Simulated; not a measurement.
# Ionising hafnium step by step, Hf to Hf²³⁺

Aim: the successive ionisation energies of hafnium, each ion in the ground configuration that NIST lists, set against the tabulated values. The LB94 potential has no energy functional, so minus the highest eigenvalue is the estimate.

Method: scalar-relativistic Kohn-Sham, LB94 model potential, spin-polarised, spherical densities, finite nucleus; open shells are filled with parallel spins first. Code: a radial shooting solver on a logarithmic mesh, Libxc functionals.

## Step 1: What is computed

* element: hafnium (Z = 72)
* charges: 0 to 23
* first configuration: [Xe] 4f14 5d2 6s2
* last configuration: [Kr] 4d10 4f3

Outer shells as boxes (Hund's rule):

Hf
```
[Xe] core
4f [↑↓][↑↓][↑↓][↑↓][↑↓][↑↓][↑↓]
5d [↑ ][↑ ][  ][  ][  ]
6s [↑↓]
```

Hf²³⁺
```
[Kr] core
4d [↑↓][↑↓][↑↓][↑↓][↑↓]
4f [↑ ][↑ ][↑ ][  ][  ][  ][  ]
```

LB94 adds a gradient term to the LDA potential that gives it a −1/r tail. It is a model potential with no energy functional, so Etot and Exc are not given.

## Step 2: Hf, [Xe] 4f14 5d2 6s2

Input:

```text
Z 72
configuration [Xe] 4f14 5d2 6s2
relativity scalar-relativistic
functional lda,pw
model_potential LB94
spin polarised
nucleus finite rms 5.347 fm
c 137.035999084
```

## Step 3: Hf⁺, [Xe] 4f14 5d1 6s2

Settings, as their differences from step 2:

```diff
@@ -1,3 +1,3 @@
 Z 72
-configuration [Xe] 4f14 5d2 6s2
+configuration [Xe] 4f14 5d1 6s2
 relativity scalar-relativistic
```

## Step 4: Hf²⁺, [Xe] 4f14 5d2

Settings, as their differences from step 3:

```diff
@@ -1,3 +1,3 @@
 Z 72
-configuration [Xe] 4f14 5d1 6s2
+configuration [Xe] 4f14 5d2 6s0 6p0
 relativity scalar-relativistic
```

## Step 5: Hf³⁺, [Xe] 4f14 5d1

Settings, as their differences from step 4:

```diff
@@ -1,3 +1,3 @@
 Z 72
-configuration [Xe] 4f14 5d2 6s0 6p0
+configuration [Xe] 4f14 5d1
 relativity scalar-relativistic
```

## Step 6: Hf⁴⁺, [Xe] 4f14

Settings, as their differences from step 5:

```diff
@@ -1,3 +1,3 @@
 Z 72
-configuration [Xe] 4f14 5d1
+configuration [Xe] 4f14
 relativity scalar-relativistic
```

## Step 7: Hf⁵⁺, [Xe] 4f13

Settings, as their differences from step 6:

```diff
@@ -1,3 +1,3 @@
 Z 72
-configuration [Xe] 4f14
+configuration [Xe] 4f13 6s0 5d0
 relativity scalar-relativistic
```

## Step 8: Hf⁶⁺, [Kr] 4d10 4f13 5s2 5p5

Settings, as their differences from step 7:

```diff
@@ -1,3 +1,3 @@
 Z 72
-configuration [Xe] 4f13 6s0 5d0
+configuration [Kr] 4d10 4f13 5s2 5p5
 relativity scalar-relativistic
```

## Step 9: Hf⁷⁺, [Kr] 4d10 4f13 5s2 5p4

Settings, as their differences from step 8:

```diff
@@ -1,3 +1,3 @@
 Z 72
-configuration [Kr] 4d10 4f13 5s2 5p5
+configuration [Kr] 4d10 4f13 5s2 5p4 6s0 5d0
 relativity scalar-relativistic
```

## Step 10: Hf⁸⁺, [Kr] 4d10 4f13 5s2 5p3

Input:

```text
Z 72
configuration [Kr] 4d10 4f13 5s2 5p3 6s0 5d0
relativity scalar-relativistic
functional lda,pw
model_potential LB94
spin polarised
nucleus finite rms 5.347 fm
c 137.035999084
```

## Step 11: Hf⁹⁺, [Kr] 4d10 4f13 5s2 5p2

Input:

```text
Z 72
configuration [Kr] 4d10 4f13 5s2 5p2
relativity scalar-relativistic
functional lda,pw
model_potential LB94
spin polarised
nucleus finite rms 5.347 fm
c 137.035999084
```

## Step 12: Hf¹⁰⁺, [Kr] 4d10 4f12 5s2 5p2

Settings, as their differences from step 11:

```diff
@@ -1,3 +1,3 @@
 Z 72
-configuration [Kr] 4d10 4f13 5s2 5p2
+configuration [Kr] 4d10 4f12 5s2 5p2
 relativity scalar-relativistic
```

## Step 13: Hf¹¹⁺, [Kr] 4d10 4f12 5s2 5p1

Settings, as their differences from step 12:

```diff
@@ -1,3 +1,3 @@
 Z 72
-configuration [Kr] 4d10 4f12 5s2 5p2
+configuration [Kr] 4d10 4f12 5s2 5p1
 relativity scalar-relativistic
```

## Step 14: Hf¹²⁺, [Kr] 4d10 4f12 5s2

Settings, as their differences from step 13:

```diff
@@ -1,3 +1,3 @@
 Z 72
-configuration [Kr] 4d10 4f12 5s2 5p1
+configuration [Kr] 4d10 4f12 5s2 5p0 6s0
 relativity scalar-relativistic
```

## Step 15: Hf¹³⁺, [Kr] 4d10 4f11 5s2

Settings, as their differences from step 14:

```diff
@@ -1,3 +1,3 @@
 Z 72
-configuration [Kr] 4d10 4f12 5s2 5p0 6s0
+configuration [Kr] 4d10 4f11 5s2
 relativity scalar-relativistic
```

## Step 16: Hf¹⁴⁺, [Kr] 4d10 4f11 5s1

Settings, as their differences from step 15:

```diff
@@ -1,3 +1,3 @@
 Z 72
-configuration [Kr] 4d10 4f11 5s2
+configuration [Kr] 4d10 4f11 5s1
 relativity scalar-relativistic
```

## Step 17: Hf¹⁵⁺, [Kr] 4d10 4f11

Settings, as their differences from step 16:

```diff
@@ -1,3 +1,3 @@
 Z 72
-configuration [Kr] 4d10 4f11 5s1
+configuration [Kr] 4d10 4f11
 relativity scalar-relativistic
```

## Step 18: Hf¹⁶⁺, [Kr] 4d10 4f10

Settings, as their differences from step 17:

```diff
@@ -1,3 +1,3 @@
 Z 72
-configuration [Kr] 4d10 4f11
+configuration [Kr] 4d10 4f10
 relativity scalar-relativistic
```

## Step 19: Hf¹⁷⁺, [Kr] 4d10 4f9

Settings, as their differences from step 18:

```diff
@@ -1,3 +1,3 @@
 Z 72
-configuration [Kr] 4d10 4f10
+configuration [Kr] 4d10 4f9 5s0 5p0
 relativity scalar-relativistic
```

## Step 20: Hf¹⁸⁺, [Kr] 4d10 4f8

Settings, as their differences from step 19:

```diff
@@ -1,3 +1,3 @@
 Z 72
-configuration [Kr] 4d10 4f9 5s0 5p0
+configuration [Kr] 4d10 4f8 5s0 5p0
 relativity scalar-relativistic
```

## Step 21: Hf¹⁹⁺, [Kr] 4d10 4f7

Settings, as their differences from step 20:

```diff
@@ -1,3 +1,3 @@
 Z 72
-configuration [Kr] 4d10 4f8 5s0 5p0
+configuration [Kr] 4d10 4f7 5s0 5p0
 relativity scalar-relativistic
```

## Step 22: Hf²⁰⁺, [Kr] 4d10 4f6

Settings, as their differences from step 21:

```diff
@@ -1,3 +1,3 @@
 Z 72
-configuration [Kr] 4d10 4f7 5s0 5p0
+configuration [Kr] 4d10 4f6
 relativity scalar-relativistic
```

## Step 23: Hf²¹⁺, [Kr] 4d10 4f5

Settings, as their differences from step 22:

```diff
@@ -1,3 +1,3 @@
 Z 72
-configuration [Kr] 4d10 4f6
+configuration [Kr] 4d10 4f5
 relativity scalar-relativistic
```

## Step 24: Hf²²⁺, [Kr] 4d10 4f4

Settings, as their differences from step 23:

```diff
@@ -1,3 +1,3 @@
 Z 72
-configuration [Kr] 4d10 4f5
+configuration [Kr] 4d10 4f4 5s0 5p0
 relativity scalar-relativistic
```

## Step 25: Hf²³⁺, [Kr] 4d10 4f3

Settings, as their differences from step 24:

```diff
@@ -1,3 +1,3 @@
 Z 72
-configuration [Kr] 4d10 4f4 5s0 5p0
+configuration [Kr] 4d10 4f3
 relativity scalar-relativistic
```

What does the calculation give? Wanted: for each run, species; configuration; −ε(HOMO); NIST; error.

The runs gave:

| species | configuration | −ε(HOMO) (eV) | NIST (eV) | error (%) |
| --- | --- | --- | --- | --- |
| Hf | [Xe] 4f14 5d2 6s2 | 7.109 | 6.825 (exp.) | +4.2 |
| Hf⁺ | [Xe] 4f14 5d1 6s2 | 15.826 | 14.61 (theory) | +8.3 |
| Hf²⁺ | [Xe] 4f14 5d2 | 23.440 | 22.55 (theory) | +3.9 |
| Hf³⁺ | [Xe] 4f14 5d1 | 34.876 | 33.37 (semi-emp.) | +4.5 |
| Hf⁴⁺ | [Xe] 4f14 | 68.705 | 68.37 (semi-emp.) | +0.5 |
| Hf⁵⁺ | [Xe] 4f13 | 92.880 | 98 (theory) | -5.2 |
| Hf⁶⁺ | [Kr] 4d10 4f13 5s2 5p5 | 112.44 | 118 (theory) | -4.7 |
| Hf⁷⁺ | [Kr] 4d10 4f13 5s2 5p4 | 132.83 | 137 (theory) | -3.0 |
| Hf⁸⁺ | [Kr] 4d10 4f13 5s2 5p3 | 154.10 | 157 (theory) | -1.8 |
| Hf⁹⁺ | [Kr] 4d10 4f13 5s2 5p2 | 175.76 | 187 (theory) | -6.0 |
| Hf¹⁰⁺ | [Kr] 4d10 4f12 5s2 5p2 | 200.85 | 209 (theory) | -3.9 |
| Hf¹¹⁺ | [Kr] 4d10 4f12 5s2 5p1 | 221.22 | 230 (theory) | -3.8 |
| Hf¹²⁺ | [Kr] 4d10 4f12 5s2 | 252.81 | 270 (theory) | -6.4 |
| Hf¹³⁺ | [Kr] 4d10 4f11 5s2 | 285.84 | 310 (theory) | -7.8 |
| Hf¹⁴⁺ | [Kr] 4d10 4f11 5s1 | 312.97 | 334 (theory) | -6.3 |
| Hf¹⁵⁺ | [Kr] 4d10 4f11 | 340.39 | 359 (theory) | -5.2 |
| Hf¹⁶⁺ | [Kr] 4d10 4f10 | 376.40 | 399 (theory) | -5.7 |
| Hf¹⁷⁺ | [Kr] 4d10 4f9 | 413.70 | 440 (theory) | -6.0 |
| Hf¹⁸⁺ | [Kr] 4d10 4f8 | 452.27 | 481 (theory) | -6.0 |
| Hf¹⁹⁺ | [Kr] 4d10 4f7 | 498.66 | 520 (theory) | -4.1 |
| Hf²⁰⁺ | [Kr] 4d10 4f6 | 540.09 | 570 (theory) | -5.2 |
| Hf²¹⁺ | [Kr] 4d10 4f5 | 582.70 | 610 (theory) | -4.5 |
| Hf²²⁺ | [Kr] 4d10 4f4 | 626.46 | 650 (theory) | -3.6 |
| Hf²³⁺ | [Kr] 4d10 4f3 | 671.35 | 690 (theory) | -2.7 |

In words: Reference values: NIST Atomic Spectra Database (exp. measured, semi-emp. semi-empirical, theory a theoretical value adopted there). The steepest step, after dividing by the final charge, comes at Hf⁴⁺ in [Xe] 4f14, where the value goes from 34.876 to 68.705 eV. There the highest level belongs to another shell. The eigenvalue estimates miss the measured or semi-empirical entries by +3.1 % in the signed mean; the largest miss is +4.5 % (Hf³⁺). Open shells are spherical and high-spin; term and fine-structure splittings are not resolved. Spin-orbit splitting is averaged out at the scalar-relativistic level.

**Sources of the measured values.**

From NIST Atomic Spectra Database: ionisation energy of Hf 6.82507 eV.

Timing: 24 timed runs behind this needed 0.17 to 3.2 s of wall time each (median 0.2 s), on one thread (processor not recorded).
